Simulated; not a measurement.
# CH₅F₂NSi: reading failed and doubtful runs

Aim: try 3 inputs for CH₅F₂NSi as typed, read how each ends, and find what has to change.

Program: an electronic-structure code, Gaussian basis. Level of theory: the settings change from run to run. These are calculated values, not measurements.

## 1. The relaxed structure

The structure was relaxed beforehand with PBE0-D4 in a triple-zeta def2 set.

SMILES `N[SiH2]C(F)F`, 10 atoms, charge 0, spin multiplicity 1.

Atoms are counted from 1 here; the program's logs count them from 0.

Bond lengths: N1–Si2 1.708 Å, N1–H6 1.006 Å, N1–H7 1.005 Å, Si2–C3 1.917 Å, Si2–H8 1.488 Å, Si2–H9 1.484 Å, C3–F4 1.373 Å, C3–F5 1.367 Å, C3–H10 1.097 Å. Angles: Si2–N1–H6 122.2°, Si2–N1–H7 121.3°, H6–N1–H7 112.2°, N1–Si2–C3 108.6°, N1–Si2–H8 115.9°, N1–Si2–H9 107.6°, C3–Si2–H8 105.1°, C3–Si2–H9 108.8°, H8–Si2–H9 110.6°, Si2–C3–F4 109.2°, Si2–C3–F5 110.6°, Si2–C3–H10 115.1°, F4–C3–F5 107.2°, F4–C3–H10 106.9°, F5–C3–H10 107.4°.

## 2. Input 1

Input file in.yaml:

```yaml
crystal:
  periodic: [false, false, false]
  atoms:
    - {symbol: N, position_ang: [-0.046145, 1.377015, 3.508020]}
    - {symbol: Si, position_ang: [-1.302187, 0.789649, -0.445296]}
    - {symbol: C, position_ang: [1.556885, -1.442777, -2.311541]}
    - {symbol: F, position_ang: [1.951079, -4.160395, -0.827226]}
    - {symbol: F, position_ang: [1.295020, -2.069503, -5.083325]}
    - {symbol: H, position_ang: [-0.407138, -0.237601, 4.676356]}
    - {symbol: H, position_ang: [-0.303369, 3.502718, 4.548021]}
    - {symbol: H, position_ang: [-3.924790, -0.953967, -0.789886]}
    - {symbol: H, position_ang: [-1.115303, 3.843468, -1.666402]}
    - {symbol: H, position_ang: [4.069454, -0.517919, -2.303361]}
basis:
  gaussian: {orbitals: "6-31G*"}
hamiltonian: {xc: {name: HF}}
correlation: {method: rpa}
```

The run is started by

```console
$ dft run in.yaml --threads 4 --pin off --events-out ev --progress --plain --max-ram 10444MiB
```

The log of the run, cut to the lines that bear on the results:

```text
Functional definition: HF
  name "HF"
  cite "Fock, Z. Phys. 61, 126 (1930) doi:10.1007/BF01340294"
  parent pbe
[...]
872 factors; integrals over basis functions are off by at most 2.7e-4 eV
[...]
mean field -15814.06775782 eV, -581.1562709399 hartree, gradient 2.6e-6 eV, S^2 0.000000; 23 other end points of the search recorded, 0 dependent functions left out; unrestricted orbitals would lower it
[...]
unrestricted determinant -15837.83832260 eV, -582.0298230833 hartree, S^2 6.7038
9 core orbitals not correlated: weight in the atoms' cores, before any rotation towards them, 1.000 or more for the frozen orbitals, at most 0.000 for the correlated occupied ones
reference -15814.06775782 eV, -581.1562709399 hartree; 16, 16 occupied and 64, 64 virtual orbitals, 872 factors
Total energy: -15841.50897908 eV, -582.1647172207 hartree
```

Wall time 9 s (4 threads of AMD EPYC 7B13, shared host).

What is wrong: The run converged, but a converged run isn't a right one. The geometry is stretched to more than twice its size. The shortest distance is 2.03 Å (N1–H6), against 1.01 Å in the relaxed molecule. Its coordinates are also moved off the relaxed structure. Its energy is no property of the relaxed molecule. Fix: use the relaxed coordinates.

## 3. Input 2

Input file in.yaml:

```yaml
crystal:
  periodic: [false, false, false]
  atoms:
    - {symbol: N, position_ang: [-0.195269, 0.563169, 1.541335]}
    - {symbol: Si, position_ang: [-0.604140, 0.371664, -0.105915]}
    - {symbol: C, position_ang: [0.776624, -0.643137, -0.964912]}
    - {symbol: F, position_ang: [0.895803, -1.861112, -0.343418]}
    - {symbol: F, position_ang: [0.454748, -0.885669, -2.270884]}
    - {symbol: H, position_ang: [-0.183656, -0.210237, 2.184631]}
    - {symbol: H, position_ang: [-0.314925, 1.444298, 2.009709]}
    - {symbol: H, position_ang: [-1.861905, -0.373692, -0.380344]}
    - {symbol: H, position_ang: [-0.654741, 1.723570, -0.715640]}
    - {symbol: H, position_ang: [1.770560, -0.180053, -0.951760]}
basis:
  gaussian: {orbitals: def2-SVPD, fitting: {mean_field: cc-pVTZ-jkfit}}
hamiltonian: {xc: {name: HF}}
correlation: {method: mp2, frozen_orbitals: {N: 9}}
```

Launched as before.

The log of the run:

```text
Functional definition: HF
  name "HF"
  cite "Fock, Z. Phys. 61, 126 (1930) doi:10.1007/BF01340294"
  parent pbe
  exchange = exact_x
  correlation = 0
Error: "frozen_orbitals" has no count for Si
```

Wall time 0.05 s (4 threads of AMD EPYC 7B13, shared host).

Diagnosis: Refused before any calculation. Frozen orbitals are typed for one element alone, and the program wants a count for each. Cure: leave frozen_orbitals out, or give every element a count that its core really has.

## 4. Input 3

Input file in.yaml:

```yaml
crystal:
  periodic: [false, false, false]
  atoms:
    - {symbol: N, position_ang: [-0.195269, 0.563169, 1.541335]}
    - {symbol: Si, position_ang: [-0.604140, 0.371664, -0.105915]}
    - {symbol: C, position_ang: [0.776624, -0.643137, -0.964912]}
    - {symbol: F, position_ang: [0.895803, -1.861112, -0.343418]}
    - {symbol: F, position_ang: [0.454748, -0.885669, -2.270884]}
    - {symbol: H, position_ang: [-0.183656, -0.210237, 2.184631]}
    - {symbol: H, position_ang: [-0.314925, 1.444298, 2.009709]}
    - {symbol: H, position_ang: [-1.861905, -0.373692, -0.380344]}
    - {symbol: H, position_ang: [-0.654741, 1.723570, -0.715640]}
    - {symbol: H, position_ang: [1.770560, -0.180053, -0.951760]}
basis:
  gaussian: {orbitals: def2-TZVP}
magnetization: {spin_polarized: true, initial_magnetization: 1}
hamiltonian: {xc: {name: wPBEh}}
output: {forces: true}
```

The command is unchanged.

The log of the run:

```text
Error: a molecule whose nuclei and cores have a total charge of 50 cannot have a net charge of 0 together with 1 unpaired electrons
```

Run time: 0.05 s. Hardware: 4 threads of AMD EPYC 7B13, shared host.

**Diagnosis.** Refused before any calculation. The number of unpaired electrons doesn't fit the electron count. Cure: make charge and initial_magnetization agree: an even electron count takes an even number of unpaired electrons.

## 5. Summary

```
input            level      ended                                                                                    cause    time
    1       RPA/6-31G*  converged                                    the geometry is stretched to more than twice its size     9 s
    2    MP2/def2-SVPD    refused  frozen orbitals are typed for one element alone, and the program wants a count for each  0.05 s
    3  wPBEh/def2-TZVP    refused                          the number of unpaired electrons doesn't fit the electron count  0.05 s
```

1 converged, 2 refused. A refusal costs next to no computing time. The dangerous case is the input that converges on a wrong geometry, charge, spin, basis or grid: often only a look at the input shows it.
